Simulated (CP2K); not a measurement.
# TeAs under changes of volume

One of the cells (26.136 Å³/atom); the others are scaled copies at fixed shape and fractional positions:

```
CELL_PARAMETERS angstrom
4.19691 0.00000 0.00000
2.09846 3.63463 0.00000
2.09846 1.21154 3.42677
ATOMIC_POSITIONS crystal
Te 0.50000 0.50000 0.50000
As 0.00000 0.00000 0.00000
```

The cell comes from a database or a generator and needn't be the stable form of this composition.

- Program: CP2K 2026.2
- Functional: PBEsol
- Potentials or basis: POTENTIAL_UZH Te GTH-PBE-q6, As GTH-PBE-q5; TZVP-MOLOPT-PBE-GTH basis
- Density cutoff: 6123 eV
- k mesh: 8 × 8 × 8
- Occupations: fermi-dirac, width 0.05 eV
- Spin: no spin polarisation

```tsv
volume (Å³/atom)	energy over the lowest point (meV/atom)	pressure (GPa)
24.568	14.19	3.8
25.091	4.42	2.1
25.614	0.00	0.6
26.136	0.40	-0.8
26.659	5.13	-2.1
27.182	13.74	-3.2
27.705	?	?
```

Q: What does the run at 27.705 Å³/atom give?

A: Energy over the lowest point 25.83 meV/atom; pressure -4.2 GPa.

Worked out: A Birch-Murnaghan fit of order 3 (a polynomial in V^(-2/3)) to the other rows has its minimum at 25.83 Å³/atom with B0 = V·E''(V) = 70 GPa and B' = 4.3. It gives 25.86 meV/atom at 27.705 Å³/atom, against the run's 25.83, and -dE/dV = -4.2 GPa, against -4.2.

Energies are extrapolated to zero smearing.

Caveats: the potentials were made for another functional, which shifts forces and pressure; the basis of atomic orbitals isn't converged, which shifts pressures, moduli and gaps.

Timing: 7 timed runs behind this (PBEsol single point; inputs of 2 atoms) took 18 to 22 s of wall time each (median 21 s), on one thread of Arm Neoverse N1. Launch command: `OMP_NUM_THREADS=1 cp2k.psmp -i teas_eos.inp -o teas_eos.out`. The hosts were shared with other jobs, which can slow a run.
